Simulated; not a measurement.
# Sb: stress in a strained cell

Sb is deformed so: equal xx and yy strain of +1 %. What stress and forces result, by LAPW, PAW and all-electron datasets made for the crystal?

Method: DFT PBEsol, scalar-relativistic.

## (1) The structure to begin with

It takes space group Pm-3m (No. 221, cubic). Conventional cell: a = 3.160 Å, b = 3.160 Å, c = 3.160 Å, α = 90.00°, β = 90.00°, γ = 90.00°. Sb (site symmetry m-3m) has 6 Sb at 3.16 Å as nearest neighbours.

As a file:

```xyz
1
Lattice="3.1600 0.0000 0.0000 0.0000 3.1600 0.0000 0.0000 0.0000 3.1600" Properties=species:S:1:pos:R:3 pbc="T T T"
Sb    0.0000    0.0000    0.0000
```

## (2) After the deformation

Space group Pm-3m before, P4/mmm after.

## (3) Full-potential LAPW

Input file input.yaml:

```yaml
crystal:
  lattice:
    - [3.1916, 0.0, 0.0]
    - [0.0, 3.1916, 0.0]
    - [0.0, 0.0, 3.16]
  atoms:
    - { symbol: Sb, position: [0.0, 0.0, 0.0] }
kpoints:
  mp_grid: { grid: [12, 12, 12] }
  band_path:
    path:
      - [0.0, 0.0, 0.0]
      - [0.0, 0.5, 0.0]
      - [0.5, 0.5, 0.0]
      - [0.0, 0.0, 0.0]
      - [0.0, 0.0, 0.5]
      - [0.0, 0.5, 0.5]
      - [0.5, 0.5, 0.5]
      - [0.0, 0.0, 0.5]
      - [0.0, 0.5, 0.0]
    npoints: 5
scf:
  occupations: { method: fermi_dirac, width: 0.08 }
hamiltonian:
  xc: pbesol
  pseudopotentials: { kind: all_electron, lapw: { basis_error: 0.001 } }
output:
  forces: true
  stress: true
  eigenvalues: true
```

On the command line:

```console
dft run input.yaml --threads 1 --pin off --max-ram 3072MiB --backend cpu --events-out ev --progress --plain --runs-dir out
```

What it wrote (excerpt; [...] marks lines left out):

```text
LAPW: plane waves up to 6.955 Å⁻¹, error target 1.0e-3 eV per atom; small_component_spin mean_spin; Sb in spheres of 1.580 Å, 23 of its electrons in bands, Dirac shells []
[...]
Pseudopotentials: kind: all_electron
Pseudopotential: Sb, LAPW, valence charge 23, Koelling and Harmon's equation, gaussian nucleus
Functional definition: PBEsol
[...]
Crystal: 1 atoms, lattice volume = 32.189 Å³
Basis set: ecut = 184.2907372124886 eV, 179 PW (Γ), exchange–correlation at level 2
Bands: 16, of which v1, the nominal top of the filled ones, is band 12 counted from 1 (11 counted from 0)
Symmetry: 16 space group operations
Space group: P4/mmm (ITA 123), of the structure as read, at distance tolerance 3.2e-5 Å
k-points: 196 of 1728
[...]
SCF iter   1: F=—  HF=-176291.717458 eV  |F-HF|=—  |Δ(HF+E_count)|=         —  Δρ=7.90e-3  dr2=1.29e-2  ethr=5.58e-5  ⟨swp⟩=3.3  Hψ=22118  notcnv=0
[...]
SCF iter   7: F=-176291.713610 eV  HF=-176291.713610 eV  |F-HF|=6.11e-10  |Δ(HF+E_count)|=   1.03e-7  Δρ=4.10e-7  dr2=5.42e-11  ethr=1.31e-11  ⟨swp⟩=3.0  Hψ=9209  notcnv=0
[...]
NSCF: frozen V_eff on 41 k-points
SCF converged after 7 iterations
Free energy (F): -176291.713610 eV
[...]
E sigma→0 (E₀):  -176291.705687 eV
Entropy (-TS):   -0.015846 eV (-15.846 meV/atom)
Fermi energy:    11.225021 eV
[...]
--- Forces (eV/Å), atoms counted from 1 ---
  atom   1  Sb     0.00000000     0.00000000     0.00000000
[...]
--- Stress (GPa, compression-positive) ---
       -5.557207       0.000000       0.000000
        0.000000      -5.557207       0.000000
        0.000000       0.000000      -4.929012
  P = ⅓ Tr σ = -5.3478 GPa (-53.478 kbar)
--- Band table (eV; the first three rows and the last of 196) ---
  k-point 0: bands = ["-132.8284", "-85.8510", "-85.8502", "-85.8502", "-17.8472", "-17.8382", "-17.7073", "-17.7067", "-17.7067", "-0.6731", "14.1483", "14.1483", "14.4080", "18.1461", "18.2468", "18.8819"]
[...]
```

It took 12 s on 1 thread of Intel Xeon Platinum 8488C (Sapphire Rapids), shared host; peak memory 0.39 GiB.

This run gives: pressure -5.35 GPa; no gap.

## (4) Frozen-core PAW

Input file input.yaml:

```yaml
crystal:
  lattice:
    - [3.1916, 0.0, 0.0]
    - [0.0, 3.1916, 0.0]
    - [0.0, 0.0, 3.16]
  atoms:
    - { symbol: Sb, position: [0.0, 0.0, 0.0] }
kpoints:
  mp_grid: { grid: [12, 12, 12] }
scf:
  occupations: { method: fermi_dirac, width: 0.08 }
hamiltonian:
  xc: pbesol
  pseudopotentials: { kind: paw }
output:
  forces: true
  stress: true
  eigenvalues: true
  efg: { contact_densities: true }
```

On the command line:

```console
dft run input.yaml --threads 1 --pin off --max-ram 3072MiB --backend cpu --events-out ev --progress --plain --runs-dir out
```

What it wrote (excerpt; [...] marks lines left out):

```text
Sb: output.efg is read without spin–orbit coupling, which moves field gradients at and beside such atoms by some per cent and up to a factor of two; PAW files take it under magnetization.noncollinear and magnetization.spin_orbit
[...]
Pseudopotentials: kind: paw
Pseudopotential: Sb, paw, valence charge 15, recommended cutoff 420 eV (normal)
[... 1 set-up line as earlier in the session ...]
[...]
Crystal: 1 atoms, lattice volume = 32.189 Å³
Basis set: ecut = 420 eV, 619 PW (Γ), exchange–correlation on 48×48×48 points (8 copies of the dense FFT grid, shifted against one another)
Bands: 12, of which v1, the nominal top of the filled ones, is band 8 counted from 1 (7 counted from 0)
[... 2 set-up lines as earlier in the session ...]
k-points: 196 of 1728
[...]
SCF converged after 6 iterations
Free energy (F): -6407.985946 eV
[...]
E sigma→0 (E₀):  -6407.978025 eV
Entropy (-TS):   -0.015843 eV (-15.843 meV/atom)
Fermi energy:    8.749843 eV
[...]
--- Forces (eV/Å), atoms counted from 1 ---
  atom   1  Sb    -0.00000000    -0.00000000     0.00000000
[...]
--- Stress (GPa, compression-positive) ---
       -5.568860       0.000000       0.000000
        0.000000      -5.568860       0.000000
        0.000000       0.000000      -4.940013
  P = ⅓ Tr σ = -5.3592 GPa (-53.592 kbar)
--- PAW observables at the nuclei: V_zz in 10²¹ V/m², potentials from the cell's mean, atoms counted from 1 ---
  atom   1  Sb V_zz =    +0.104360   η = 0.0000   by run symmetry: allowed
            electrostatic potential = -8408.383588 V   contact ρ = 1348200.509890 e/Å³
--- Band table (eV; the first three rows and the last of 196) ---
  k-point 0: bands = ["-20.3240", "-20.3148", "-20.1841", "-20.1836", "-20.1836", "-3.1487", "11.6748", "11.6748", "11.9345", "15.6661", "15.7663", "16.3967"]
[...]
```

Wall time 3.6 s (1 thread of Intel Xeon Platinum 8488C (Sapphire Rapids), shared host); peak memory 0.45 GiB.

Read from it: pressure -5.36 GPa; no gap; Vzz Sb 0.10 (η = 0.00) (10²¹ V/m²).

## (5) Datasets made for this crystal

input.yaml, as its differences from that of step 4:

```diff
@@ -13,3 +13,3 @@
   xc: pbesol
-  pseudopotentials: { kind: paw }
+  pseudopotentials: { kind: all_electron, datasets: crystal }
 output:
```

On the command line:

```console
dft run input.yaml --threads 1 --pin off --max-ram 3072MiB --backend cpu --events-out ev --progress --plain --runs-dir out
```

What it wrote (excerpt; [...] marks lines left out):

```text
[...]
Sb: output.efg is read without spin–orbit coupling, which moves field gradients at and beside such atoms by some per cent and up to a factor of two; PAW files take it under magnetization.noncollinear and magnetization.spin_orbit
[...]
[... 1 set-up line as earlier in the session ...]
Pseudopotential: Sb, paw, valence charge 15, recommended cutoff 140 eV (normal), Koelling and Harmon's equation, gaussian nucleus
[... 1 set-up line as earlier in the session ...]
[...]
Crystal: 1 atoms, lattice volume = 32.189 Å³
Basis set: ecut = 140 eV, 123 PW (Γ), exchange–correlation on 30×30×30 points (8 copies of the dense FFT grid, shifted against one another)
Bands: 7, of which v1, the nominal top of the filled ones, is band 3 counted from 1 (2 counted from 0)
[... 2 set-up lines as earlier in the session ...]
k-points: 196 of 1728
[...]
Fermi energy:    11.225074 eV
[...]
  The terms above E_closure are by the made datasets' own strengths, without shells solved beside the bands.
--- Forces (eV/Å), atoms counted from 1 ---
  atom   1  Sb    -0.00000000     0.00000000    -0.00000000
[...]
--- Stress (GPa, compression-positive) ---
       -5.559195       0.000000       0.000000
        0.000000      -5.559195       0.000000
        0.000000       0.000000      -4.930909
  P = ⅓ Tr σ = -5.3498 GPa (-53.498 kbar)
  It holds what live shells' own plane waves past their cutoff add
--- PAW observables at the nuclei: V_zz in 10²¹ V/m², potentials from the cell's mean, atoms counted from 1 ---
  atom   1  Sb V_zz =    +0.093394   η = 0.0000   by run symmetry: allowed
            electrostatic potential = -8406.444983 V   contact ρ = 1348072.574989 e/Å³
--- Band table (eV; the first three rows and the last of 196) ---
  k-point 0: bands = ["-0.6731", "14.1484", "14.1484", "14.4081", "18.1460"]
[...]
```

Run time: 4.7 s. Hardware: 1 thread of Intel Xeon Platinum 8488C (Sapphire Rapids), shared host; peak memory 0.42 GiB.

This run gives: pressure -5.35 GPa; no gap; Vzz Sb 0.09 (η = 0.00) (10²¹ V/m²).

## (6) Stress and forces compared

Stress (GPa, compression positive):

```
          method     xx     yy     zz    yz    xz    xy
            LAPW  -5.56  -5.56  -4.93  0.00  0.00  0.00
             PAW  -5.57  -5.57  -4.94  0.00  0.00  0.00
crystal datasets  -5.56  -5.56  -4.93  0.00  0.00  0.00
```

| method | pressure (GPa) | Vzz Sb (10²¹ V/m²) | SCF cycles, all passes |
| --- | --- | --- | --- |
| LAPW | -5.35 | – | 7 |
| PAW | -5.36 | 0.10 | 6 |
| crystal datasets | -5.35 | 0.09 | 6 |

## (7) What came out

| quantity | value |
| --- | --- |
| pressure | LAPW -5.35, PAW -5.36, crystal datasets -5.35 GPa |
| largest shear or deviatoric stress (LAPW) | 0.42 GPa |

In words: The largest part of the stress beyond the pressure is 0.42 GPa in size, in the zz component. No run of the undeformed cell stands beside it, so the pressure holds what the given cell had before the change. PAW: stress within 0.01 GPa of LAPW. Crystal datasets: stress within 0.01 GPa of LAPW. Spin-orbit coupling is left out, though the cell holds Sb; in elements this heavy it can shift bands and gaps by tenths of an eV.
